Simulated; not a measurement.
# GeSe (singlet): PBE, BLYP, r2SCAN, B97M-V, PBE0, B3LYP, wB97M-V, B2PLYP over vertical spin and charge gaps, def2-QZVPP

How well do these functionals follow the top wave-function level for GeSe (singlet) over vertical spin and charge gaps?

Program: an electronic-structure code, Gaussian basis. Level of theory: def2-QZVPP, all electrons in the functionals, frozen cores in the correlation of double hybrids and RPA. These are calculated values, not measurements.

The runs, in order: PBE, BLYP, r2SCAN, B97M-V, PBE0, B3LYP, wB97M-V, B2PLYP, at charge 0, singlet; charge 0, triplet; charge 1, doublet (not every functional at every point).

6 further runs of the same task are left out: 1 that didn't finish, 5 set aside as unsound or not needed.

## (1) The system

The geometry is a PBE0/def2-TZVP stationary point (not a proven minimum). No spin-orbit coupling is included. The filled d shell of Ge, Se may be among the frozen orbitals whatever the setting's name suggests.

2 atoms, charge 0, spin multiplicity 1.

Atoms are counted from 1 here; the program's logs count them from 0.

Bond lengths: Ge1–Se2 2.140 Å.

No dispersion term is added; B97M-V, wB97M-V hold VV10 nonlocal correlation. B3LYP takes the VWN-RPA correlation.

The geometry shown and the zero of energy belong to the point charge 0, singlet. The yardstick, RCCSD(T), and other wave-function levels (R restricted, U unrestricted, valence and pair active spaces) come from earlier runs.

## (2) PBE, charge 0, singlet

The input, in.yaml:

```yaml
crystal:
  periodic: [false, false, false]
  atoms:
    - {symbol: Ge, position_ang: [0.000000, 0.000000, 0.000000]}
    - {symbol: Se, position_ang: [0.000000, 0.000000, 2.140400]}
basis:
  gaussian: {orbitals: "def2-QZVPP.json"}
hamiltonian: {xc: {name: PBE}}
output: {orbitals: {seedname: orbitals}}
```

Run with:

```sh
$ dft run in.yaml --threads 1 --pin off --events-out ev --progress --plain --max-ram 2393MiB
```

The log of the run:

```text
Functional definition: PBE
  name "PBE"
  cite "Perdew, Burke & Ernzerhof, Phys. Rev. Lett. 77, 3865 (1996) doi:10.1103/PhysRevLett.77.3865"
  parent pbe
  parameter kappa = 0.804
  parameter beta = 0.06672455060314922
  exchange = pbe_x(kappa = kappa, mu = beta*pi^2/3)
  correlation = pbe_c(beta = beta)
997 factors; their error is unknown
mean field evaluation 1: about -121851.7851 eV, gradient 2.8e1 eV
mean field evaluation 2: about -121827.7844 eV, gradient 8.8e1 eV
mean field evaluation 4: about -121853.2783 eV, gradient 5.6e0 eV
mean field evaluation 8: about -121853.3576 eV, gradient 1.0e-1 eV
mean field evaluation 16: about -121853.3477 eV, gradient 8.1e-5 eV
mean field -121853.34766882 eV, -4478.0279316637 hartree, gradient 8.1e-5 eV, S^2 0.000000; 0 other end points of the search recorded, 0 dependent functions left out
reference -121853.34769624 eV, -4478.0279326712 hartree; 33, 33 occupied and 145, 145 virtual orbitals, 997 factors
Total energy: -121853.34769624 eV, -4478.0279326712 hartree
```

It took 3.3 s on 1 thread of Arm Neoverse V1, shared host.

## (3) PBE, charge 1, doublet

Edit in.yaml of step 2 so:

```diff
@@ -7,2 +7,4 @@
   gaussian: {orbitals: "def2-QZVPP.json"}
+total_charge: 1
+magnetization: {spin_polarized: true, initial_magnetization: 1}
 hamiltonian: {xc: {name: PBE}}
```

Same command.

The log of the run, cut to the lines that bear on the results:

```text
Functional definition: PBE
  name "PBE"
  cite "Perdew, Burke & Ernzerhof, Phys. Rev. Lett. 77, 3865 (1996) doi:10.1103/PhysRevLett.77.3865"
  parent pbe
[...]
997 factors; their error is unknown
[...]
mean field -121843.53203321 eV, -4477.6672137083 hartree, gradient 9.3e-6 eV, S^2 0.757761; 9 other end points of the search recorded, 0 dependent functions left out
reference -121843.53206588 eV, -4477.6672149086 hartree; 33, 32 occupied and 145, 146 virtual orbitals, 997 factors
Total energy: -121843.53206588 eV, -4477.6672149086 hartree
```

It took 34 s on 1 thread of Arm Neoverse V1, shared host; peak memory 0.4 GiB.

From the report: ⟨S²⟩ of the determinant 0.758 (pure doublet: 0.75).

From charge 0, singlet: +226.4 kcal/mol.

## (4) BLYP, charge 0, singlet

The input, in.yaml:

```yaml
crystal:
  periodic: [false, false, false]
  atoms:
    - {symbol: Ge, position_ang: [0.000000, 0.000000, 0.000000]}
    - {symbol: Se, position_ang: [0.000000, 0.000000, 2.140400]}
basis:
  gaussian: {orbitals: "def2-QZVPP.json"}
hamiltonian: {xc: {name: BLYP}}
```

Launched as before.

The log of the run:

```text
Functional definition: BLYP
  name "BLYP"
  cite "Becke, Phys. Rev. A 38, 3098 (1988) doi:10.1103/PhysRevA.38.3098"
  cite "Lee, Yang & Parr, Phys. Rev. B 37, 785 (1988) doi:10.1103/PhysRevB.37.785"
  parameter beta = 0.0042
  parameter a = 0.04918
  parameter b = 0.132
  parameter c = 0.2533
  parameter d = 0.349
  exchange = b88_x(beta = beta)
  correlation = lyp_c(a = a, b = b, c = c, d = d)
997 factors; their error is unknown
mean field evaluation 1: about -121872.8563 eV, gradient 3.0e1 eV
mean field evaluation 2: about -121845.0486 eV, gradient 9.4e1 eV
mean field evaluation 4: about -121874.4976 eV, gradient 6.1e0 eV
mean field evaluation 8: about -121874.5900 eV, gradient 1.3e-1 eV
mean field evaluation 16: about -121874.5801 eV, gradient 8.5e-5 eV
mean field -121874.58013233 eV, -4478.8082103057 hartree, gradient 8.5e-5 eV, S^2 0.000000; 0 other end points of the search recorded, 0 dependent functions left out
reference -121874.58036823 eV, -4478.8082189747 hartree; 33, 33 occupied and 145, 145 virtual orbitals, 997 factors
Total energy: -121874.58036823 eV, -4478.8082189747 hartree
```

It took 3.5 s on 1 thread of Arm Neoverse V1, shared host.

## (5) BLYP, charge 1, doublet

Edit in.yaml of step 4 so:

```diff
@@ -7,2 +7,4 @@
   gaussian: {orbitals: "def2-QZVPP.json"}
+total_charge: 1
+magnetization: {spin_polarized: true, initial_magnetization: 1}
 hamiltonian: {xc: {name: BLYP}}
```

Launched as before.

The log of the run, cut to the lines that bear on the results:

```text
Functional definition: BLYP
  name "BLYP"
  cite "Becke, Phys. Rev. A 38, 3098 (1988) doi:10.1103/PhysRevA.38.3098"
  cite "Lee, Yang & Parr, Phys. Rev. B 37, 785 (1988) doi:10.1103/PhysRevB.37.785"
[...]
997 factors; their error is unknown
[...]
mean field -121864.89838491 eV, -4478.4524126504 hartree, gradient 5.0e-6 eV, S^2 0.755366; 9 other end points of the search recorded, 0 dependent functions left out
reference -121864.89863275 eV, -4478.4524217584 hartree; 33, 32 occupied and 145, 146 virtual orbitals, 997 factors
Total energy: -121864.89863275 eV, -4478.4524217584 hartree
```

It took 35 s on 1 thread of Arm Neoverse V1, shared host; peak memory 0.4 GiB.

From the report: ⟨S²⟩ of the determinant 0.755 (pure doublet: 0.75).

From charge 0, singlet: +223.3 kcal/mol.

## (6) r2SCAN, charge 0, singlet

Edit in.yaml of step 5 so:

```diff
@@ -7,4 +7,2 @@
   gaussian: {orbitals: "def2-QZVPP.json"}
-total_charge: 1
-magnetization: {spin_polarized: true, initial_magnetization: 1}
-hamiltonian: {xc: {name: BLYP}}
+hamiltonian: {xc: {name: r2SCAN}}
```

Same command.

The log of the run:

```text
Functional definition: r2SCAN
  name "r2SCAN"
  cite "Furness, Kaplan, Ning, Perdew & Sun, J. Phys. Chem. Lett. 11, 8208 (2020) doi:10.1021/acs.jpclett.0c02405"
  cite "Furness, Kaplan, Ning, Perdew & Sun, J. Phys. Chem. Lett. 11, 9248 (2020) doi:10.1021/acs.jpclett.0c03077"
  parent r2scan
  parameter k0 = 0.174
  parameter k1 = 0.065
  parameter a1 = 4.9479
  exchange = r2scan_x(k0 = k0, k1 = k1, a1 = a1)
  correlation = r2scan_c
997 factors; their error is unknown
mean field evaluation 1: about -121869.4648 eV, gradient 2.4e1 eV
mean field evaluation 2: about -121851.0505 eV, gradient 7.8e1 eV
mean field evaluation 4: about -121870.7334 eV, gradient 4.6e0 eV
mean field evaluation 8: about -121870.7893 eV, gradient 1.4e-1 eV
mean field evaluation 16: about -121870.7784 eV, gradient 9.2e-6 eV
mean field -121870.77840510 eV, -4478.6684994068 hartree, gradient 9.2e-6 eV, S^2 0.000000; 0 other end points of the search recorded, 0 dependent functions left out
reference -121870.77841346 eV, -4478.6684997142 hartree; 33, 33 occupied and 145, 145 virtual orbitals, 997 factors
Total energy: -121870.77841346 eV, -4478.6684997142 hartree
```

It took 6.5 s on 1 thread of Arm Neoverse V1, shared host.

## (7) r2SCAN, charge 1, doublet

Edit in.yaml of step 6 so:

```diff
@@ -7,2 +7,4 @@
   gaussian: {orbitals: "def2-QZVPP.json"}
+total_charge: 1
+magnetization: {spin_polarized: true, initial_magnetization: 1}
 hamiltonian: {xc: {name: r2SCAN}}
```

Same command.

The log of the run, cut to the lines that bear on the results:

```text
Functional definition: r2SCAN
  name "r2SCAN"
  cite "Furness, Kaplan, Ning, Perdew & Sun, J. Phys. Chem. Lett. 11, 8208 (2020) doi:10.1021/acs.jpclett.0c02405"
  cite "Furness, Kaplan, Ning, Perdew & Sun, J. Phys. Chem. Lett. 11, 9248 (2020) doi:10.1021/acs.jpclett.0c03077"
  parent r2scan
[...]
997 factors; their error is unknown
[...]
mean field -121860.90636553 eV, -4478.3057086442 hartree, gradient 2.1e-6 eV, S^2 0.756948; 7 other end points of the search recorded, 0 dependent functions left out
reference -121860.90637919 eV, -4478.3057091461 hartree; 33, 32 occupied and 145, 146 virtual orbitals, 997 factors
Total energy: -121860.90637919 eV, -4478.3057091461 hartree
```

Run time: 2.3 min. Hardware: 1 thread of Arm Neoverse V1, shared host; peak memory 0.44 GiB.

From the report: ⟨S²⟩ of the determinant 0.757 (pure doublet: 0.75).

From charge 0, singlet: +227.7 kcal/mol.

## (8) B97M-V, charge 0, singlet

Edit in.yaml of step 7 so:

```diff
@@ -7,4 +7,2 @@
   gaussian: {orbitals: "def2-QZVPP.json"}
-total_charge: 1
-magnetization: {spin_polarized: true, initial_magnetization: 1}
-hamiltonian: {xc: {name: r2SCAN}}
+hamiltonian: {xc: {name: B97M-V}}
```

Same command.

The log of the run, cut to the lines that bear on the results:

```text
Functional definition: B97M-V
  name "B97M-V"
  cite "Mardirossian & Head-Gordon, J. Chem. Phys. 142, 074111 (2015) doi:10.1063/1.4907719"
  cite "Becke, J. Chem. Phys. 107, 8554 (1997) doi:10.1063/1.475007"
  cite "Vydrov & Van Voorhis, J. Chem. Phys. 133, 244103 (2010) doi:10.1063/1.3521275"
  # Of w^i u^j: cxij and so on, Table III.
[...]
  gx(w, u) = cx00 + cx01*u + cx02*u^2 + (cx10 + cx11*u)*w
  gss(w, u) = css00 + css02*u^2 + css10*w + (css32*w^3 + css42*w^4)*u^2
  gos(w, u) = cos00 + cos01*u + cos03*u^3 + cos10*w + cos32*w^3*u^2
[...]
      + integral(e_c_pw_mod_opposite_spin*gos(b97_w_opposite, b97_u_opposite)) + vv10(b, c)
997 factors; their error is unknown
[...]
mean field -121848.59325851 eV, -4477.8532103074 hartree, gradient 7.5e-5 eV, S^2 0.000000; 0 other end points of the search recorded, 0 dependent functions left out
reference -121848.59329888 eV, -4477.8532117909 hartree; 33, 33 occupied and 145, 145 virtual orbitals, 997 factors
Total energy: -121848.59329888 eV, -4477.8532117909 hartree
```

Wall time 11 s (1 thread of Arm Neoverse V1, shared host).

## (9) B97M-V, charge 1, doublet

Edit in.yaml of step 8 so:

```diff
@@ -7,2 +7,4 @@
   gaussian: {orbitals: "def2-QZVPP.json"}
+total_charge: 1
+magnetization: {spin_polarized: true, initial_magnetization: 1}
 hamiltonian: {xc: {name: B97M-V}}
```

The command is unchanged.

The log of the run, cut to the lines that bear on the results:

```text
Functional definition: B97M-V
  name "B97M-V"
  cite "Mardirossian & Head-Gordon, J. Chem. Phys. 142, 074111 (2015) doi:10.1063/1.4907719"
  cite "Becke, J. Chem. Phys. 107, 8554 (1997) doi:10.1063/1.475007"
  cite "Vydrov & Van Voorhis, J. Chem. Phys. 133, 244103 (2010) doi:10.1063/1.3521275"
  # Of w^i u^j: cxij and so on, Table III.
[...]
  gx(w, u) = cx00 + cx01*u + cx02*u^2 + (cx10 + cx11*u)*w
  gss(w, u) = css00 + css02*u^2 + css10*w + (css32*w^3 + css42*w^4)*u^2
  gos(w, u) = cos00 + cos01*u + cos03*u^3 + cos10*w + cos32*w^3*u^2
[...]
      + integral(e_c_pw_mod_opposite_spin*gos(b97_w_opposite, b97_u_opposite)) + vv10(b, c)
997 factors; their error is unknown
[...]
mean field -121838.89176447 eV, -4477.4966869774 hartree, gradient 7.9e-6 eV, S^2 0.755421; 7 other end points of the search recorded, 0 dependent functions left out
reference -121838.89181207 eV, -4477.4966887265 hartree; 33, 32 occupied and 145, 146 virtual orbitals, 997 factors
Total energy: -121838.89181207 eV, -4477.4966887265 hartree
```

Wall time 2.1 min (1 thread of Arm Neoverse V1, shared host); peak memory 0.51 GiB.

From the report: ⟨S²⟩ of the determinant 0.755 (pure doublet: 0.75).

From charge 0, singlet: +223.7 kcal/mol.

(Continued in part 2 of 2.)
